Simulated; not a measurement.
# C₃H₃F₅: reading failed and doubtful runs

3 inputs were typed for C₃H₃F₅. Each is run as it stands; the log then has to tell whether the result can be used.

Program: an electronic-structure code, Gaussian basis. Level of theory: the settings change from run to run. These are calculated values, not measurements.

## (1) The molecule

The structure was relaxed beforehand with PBE0-D4 in a triple-zeta def2 set.

11 atoms, charge 0, spin multiplicity 1.

Atoms are counted from 1 here; the program's logs count them from 0.

Bond lengths: F1–C2 1.374 Å, C2–C3 1.508 Å, C2–H9 1.093 Å, C2–H10 1.093 Å, C3–F4 1.369 Å, C3–C5 1.524 Å, C3–H11 1.095 Å, C5–F6 1.328 Å, C5–F7 1.335 Å, C5–F8 1.339 Å. Angles: F1–C2–C3 109.1°, F1–C2–H9 108.7°, F1–C2–H10 108.7°, C3–C2–H9 110.0°, C3–C2–H10 110.3°, H9–C2–H10 109.9°, C2–C3–F4 110.3°, C2–C3–C5 111.9°, C2–C3–H11 110.2°, F4–C3–C5 108.1°, F4–C3–H11 108.6°, C5–C3–H11 107.7°, C3–C5–F6 111.2°, C3–C5–F7 111.8°, C3–C5–F8 109.8°, F6–C5–F7 108.0°, F6–C5–F8 108.1°, F7–C5–F8 107.9°.

As a file:

```mol
C3H3F5
  3D, bonds by distance, orders not assigned

 11 10  0  0  0  0  0  0  0  0999 V2000
   -0.8999   -2.1060   -0.8018 F   0  0
   -0.1669   -0.9456   -0.8553 C   0  0
   -0.4356   -0.1349    0.3874 C   0  0
   -1.6954    0.3994    0.3418 F   0  0
    0.5590    1.0089    0.5452 C   0  0
    0.2567    1.7661    1.5940 F   0  0
    0.5877    1.7926   -0.5350 F   0  0
    1.7901    0.5162    0.7287 F   0  0
   -0.4662   -0.3818   -1.7421 H   0  0
    0.8938   -1.2029   -0.9185 H   0  0
   -0.3580   -0.7691    1.2763 H   0  0
  1  2  8  0
  2  3  8  0
  3  4  8  0
  3  5  8  0
  5  6  8  0
  5  7  8  0
  5  8  8  0
  2  9  8  0
  2 10  8  0
  3 11  8  0
M  END
```

## (2) Input 1

Contents of in.yaml:

```yaml
crystal:
  periodic: [false, false, false]
  atoms:
    - {symbol: F, position_ang: [-0.899918, -2.106039, -0.801764]}
    - {symbol: C, position_ang: [-0.166859, -0.945643, -0.855288]}
    - {symbol: C, position_ang: [-0.435574, -0.134899, 0.387446]}
    - {symbol: F, position_ang: [-1.695354, 0.399404, 0.341759]}
    - {symbol: C, position_ang: [0.559047, 1.008945, 0.545241]}
    - {symbol: F, position_ang: [0.256663, 1.766139, 1.594020]}
    - {symbol: F, position_ang: [0.587654, 1.792588, -0.535017]}
    - {symbol: F, position_ang: [1.790052, 0.516250, 0.728688]}
    - {symbol: H, position_ang: [-0.466248, -0.381757, -1.742084]}
    - {symbol: H, position_ang: [0.893769, -1.202875, -0.918496]}
    - {symbol: H, position_ang: [-0.358031, -0.769112, 1.276297]}
basis:
  gaussian: {orbitals: 6-31G}
total_charge: 3
magnetization: {spin_polarized: true, initial_magnetization: 1}
hamiltonian: {xc: {name: revPBE0}, pseudopotentials: {relativity: none}}
accuracy: high
scf: {lower_state_search: off}
output: {forces: true}
```

On the command line:

```sh
dft run in.yaml --threads 4 --pin off --events-out ev --progress --plain --max-ram 11315MiB
```

The log of the run:

```text
Functional definition: revPBE0
  name "revPBE0"
  cite "Zhang & Yang, Phys. Rev. Lett. 80, 890 (1998) doi:10.1103/PhysRevLett.80.890"
  cite "Adamo & Barone, J. Chem. Phys. 110, 6158 (1999) doi:10.1063/1.478522"
  cite "Perdew, Burke & Ernzerhof, Phys. Rev. Lett. 77, 3865 (1996) doi:10.1103/PhysRevLett.77.3865"
  parameter a = 0.25
  parameter kappa = 1.245
  parameter beta = 0.06672455060314922
  exchange = (1 - a)*pbe_x(kappa = kappa, mu = beta*pi^2/3) + a*exact_x
  correlation = pbe_c(beta = beta)
these checks for a lower state are left out or cut short: stability, starts, cluster_reference, orbital_swaps, neighbouring_geometries, increment
1946 factors; integrals over basis functions are off by at most 3.6e-9 eV
mean field evaluation 1: about -16646.2087 eV, gradient 7.4e1 eV
mean field evaluation 2: about -16216.9141 eV, gradient 2.8e2 eV
mean field evaluation 4: about -16628.6919 eV, gradient 8.7e1 eV
mean field evaluation 8: about -16669.3716 eV, gradient 2.6e1 eV
mean field evaluation 16: about -16673.6659 eV, gradient 1.8e-1 eV
mean field -16673.66785695 eV, -612.7459919251 hartree, gradient 9.8e-8 eV, S^2 1.762728; 0 other end points of the search recorded, 0 dependent functions left out
the calculation of the forces begins
reference -16673.66785858 eV, -612.7459919848 hartree; 32, 31 occupied and 46, 47 virtual orbitals, 1946 factors
Total energy: -16673.66785858 eV, -612.7459919848 hartree
Atom 0 at    -0.899918    -2.106039    -0.801764 Å, force    -0.274479    -1.065938    -0.751302 eV/Å
Atom 1 at    -0.166859    -0.945643    -0.855288 Å, force    -1.175134    -1.355604     1.206212 eV/Å
Atom 2 at    -0.435574    -0.134899     0.387446 Å, force     0.177821     1.557416    -0.692980 eV/Å
Atom 3 at    -1.695354     0.399404     0.341759 Å, force    -1.570078     0.210772     0.427978 eV/Å
Atom 4 at     0.559047     1.008945     0.545241 Å, force    -0.167226    -0.888447    -0.310961 eV/Å
Atom 5 at     0.256663     1.766139     1.594020 Å, force    -0.414626     2.272662     2.680634 eV/Å
Atom 6 at     0.587654     1.792588    -0.535017 Å, force     0.070114     1.668934    -1.767841 eV/Å
Atom 7 at     1.790052     0.516250     0.728688 Å, force     2.233868    -0.590286     0.559020 eV/Å
Atom 8 at    -0.466248    -0.381757    -1.742084 Å, force    -0.160210     0.333919    -2.122547 eV/Å
Atom 9 at     0.893769    -1.202875    -0.918496 Å, force     1.554463    -0.761779    -0.913719 eV/Å
Atom 10 at    -0.358031    -0.769112     1.276297 Å, force    -0.274513    -1.381649     1.685507 eV/Å
Dipole moment:    -0.231553    -1.149977    -0.481735 e Å
Checks for a lower state left out: stability, starts, cluster_reference, orbital_swaps, neighbouring_geometries, increment
```

Wall time 5.5 s (4 threads of Arm Neoverse V2, shared host); peak memory 0.34 GiB.

What is wrong: It ended without an error, which proves nothing about the input. The charge is far from anything that the molecule holds. The typed spin has to follow the charge. It asks for charge +3; the species has 0. Its energy belongs to another ion. Cure: type the charge that the molecule really has.

## (3) Input 2

Contents of in.yaml:

```yaml
crystal:
  periodic: [false, false, false]
  atoms:
    - {symbol: F, position_ang: [-0.758576, -2.255204, -0.495359]}
    - {symbol: C, position_ang: [-0.292048, -0.826574, -0.788944]}
    - {symbol: C, position_ang: [-0.535115, -0.257056, 0.409243]}
    - {symbol: F, position_ang: [-1.851796, 0.372877, 0.425614]}
    - {symbol: C, position_ang: [0.401266, 1.032579, 0.389872]}
    - {symbol: F, position_ang: [0.313179, 2.133937, 1.614025]}
    - {symbol: F, position_ang: [0.763938, 1.664501, -0.620348]}
    - {symbol: F, position_ang: [1.676420, 0.613238, 0.649662]}
    - {symbol: H, position_ang: [-0.581389, -0.289160, -1.957945]}
    - {symbol: H, position_ang: [0.937679, -1.193143, -0.939152]}
    - {symbol: H, position_ang: [-0.591116, -0.550102, 1.272626]}
basis:
  gaussian: {orbitals: STO-3G}
hamiltonian: {xc: {name: PBE1PBE}}
output: {forces: true}
```

Same command.

The log of the run:

```text
Error: YAML parse error: error: line 17 column 19: hamiltonian.xc: no functional is named "PBE1PBE"; the names, which are not case-sensitive, are SVWN5, SPW92, PBE, PBE0, PBEsol, revPBE, revPBE0, RPBE, rPW86-PBE, HSE06, wPBEh, LC-wPBE, HISS, HF, BLYP, B3LYP, B3LYP5, BHLYP, CAM-B3LYP, r2SCAN, r2SCANh, r2SCAN0, r2SCAN50, B97, wB97, wB97X, wB97X-V, B97M-V, wB97M-V, B2PLYP, B2GP-PLYP, PBE0-DH, PBE-QIDH
  --> <input>:17:19
   |
15 | basis:
16 |   gaussian: {orbitals: STO-3G}
17 | hamiltonian: {xc: {name: PBE1PBE}}
   |                   ^ hamiltonian.xc: no functional is named "PBE1PBE"; the names, which are not case-sensitive, are SVWN5, SPW92, PBE, PBE0, PBEsol, revPBE, revPBE0, RPBE, rPW86-PBE, HSE06, wPBEh, LC-wPBE, HISS, HF, BLYP, B3LYP, B3LYP5, BHLYP, CAM-B3LYP, r2SCAN, r2SCANh, r2SCAN0, r2SCAN50, B97, wB97, wB97X, wB97X-V, B97M-V, wB97M-V, B2PLYP, B2GP-PLYP, PBE0-DH, PBE-QIDH
18 | output: {forces: true}
   |
```

It took 0.05 s on 4 threads of Arm Neoverse V2, shared host.

What is wrong: The program refused the input. The method's name isn't one that the program takes here. Its coordinates are also moved off the relaxed structure (shortest distance 0.91 Å, against 1.09 Å), and have to be restored too. To mend it, name a functional that the program knows.

## (4) Input 3

Contents of in.yaml:

```yaml
crystal:
  periodic: [false, false, false]
  atoms:
    - {symbol: F, position_ang: [-1.979819, -4.633285, -1.763881]}
    - {symbol: C, position_ang: [-0.367090, -2.080416, -1.881635]}
    - {symbol: C, position_ang: [-0.958262, -0.296778, 0.852381]}
    - {symbol: F, position_ang: [-3.729780, 0.878689, 0.751870]}
    - {symbol: C, position_ang: [1.229903, 2.219679, 1.199530]}
    - {symbol: F, position_ang: [0.564658, 3.885505, 3.506845]}
    - {symbol: F, position_ang: [1.292839, 3.943694, -1.177037]}
    - {symbol: F, position_ang: [3.938115, 1.135751, 1.603113]}
    - {symbol: H, position_ang: [-1.025746, -0.839865, -3.832586]}
    - {symbol: H, position_ang: [1.966291, -2.646325, -2.020692]}
    - {symbol: H, position_ang: [-0.787669, -1.692047, 2.807854]}
basis:
  gaussian: {orbitals: def2-TZVP, point_charges: [{charge: 0.50, position_ang: [6.606, -0.759, -0.316]}]}
hamiltonian: {xc: {name: B97M-V}, pseudopotentials: {relativity: scalar}}
accuracy: high
output: {forces: true}
```

Launched as before.

The log of the run:

```text
Functional definition: B97M-V
  name "B97M-V"
  cite "Mardirossian & Head-Gordon, J. Chem. Phys. 142, 074111 (2015) doi:10.1063/1.4907719"
  cite "Becke, J. Chem. Phys. 107, 8554 (1997) doi:10.1063/1.475007"
  cite "Vydrov & Van Voorhis, J. Chem. Phys. 133, 244103 (2010) doi:10.1063/1.3521275"
  # Of w^i u^j: cxij and so on, Table III.
  parameter cx00 = 1.000
  parameter cx01 = 1.308
  parameter cx02 = 1.901
  parameter cx10 = 0.416
  parameter cx11 = 3.070
  parameter css00 = 1.000
  parameter css02 = -1.855
  parameter css10 = -5.668
  parameter css32 = -20.497
  parameter css42 = -20.364
  parameter cos00 = 1.000
  parameter cos01 = 1.573
  parameter cos03 = -6.298
  parameter cos10 = 2.535
  parameter cos32 = -6.427
  parameter b = 6.0
  parameter c = 0.01
  gx(w, u) = cx00 + cx01*u + cx02*u^2 + (cx10 + cx11*u)*w
  gss(w, u) = css00 + css02*u^2 + css10*w + (css32*w^3 + css42*w^4)*u^2
  gos(w, u) = cos00 + cos01*u + cos03*u^3 + cos10*w + cos32*w^3*u^2
  exchange = spin_sum(e_x_unif_s*gx(b97_w, b97_u_x))
  correlation = spin_sum(e_c_pw_mod_same_spin*gss(b97_w, b97_u_same))
      + integral(e_c_pw_mod_opposite_spin*gos(b97_w_opposite, b97_u_opposite)) + vv10(b, c)
3889 factors; integrals over basis functions are off by at most 3.4e-7 eV
mean field evaluation 1: about -16650.4958 eV, gradient 1.3e2 eV
mean field evaluation 2: about -14411.5103 eV, gradient 5.3e2 eV
mean field evaluation 4: about -15819.1625 eV, gradient 2.8e2 eV
mean field evaluation 8: about -16709.1543 eV, gradient 6.2e0 eV
mean field evaluation 16: about -16709.9488 eV, gradient 1.1e0 eV
mean field evaluation 32: about -16709.9684 eV, gradient 1.3e-1 eV
Error: SIGTERM received: run cancelled behind 52 evaluations of the mean field
```

Run time: 93 s. Hardware: 4 threads of Arm Neoverse V2, shared host.

**Diagnosis.** The run hit its time limit. The geometry is stretched to more than twice its size. The shortest distance is 2.40 Å (C2–H9), against 1.09 Å in the relaxed molecule. To mend it, use the relaxed coordinates, and remove the point charge.

## (5) Summary

```csv
input,level,ended,cause,time
1,revPBE0/6-31G,converged,the charge is far from anything that the molecule holds,5.5 s
2,PBE1PBE/STO-3G,refused,the method's name isn't one that the program takes here,0.05 s
3,B97M-V/def2-TZVP,timeout,the geometry is stretched to more than twice its size,93 s
```

**Reading.** 1 converged, 1 refused, 1 timeout. A refusal costs next to no computing time. The dangerous case is the input that converges on a wrong geometry, charge, spin, basis or grid: often only a look at the input shows it.
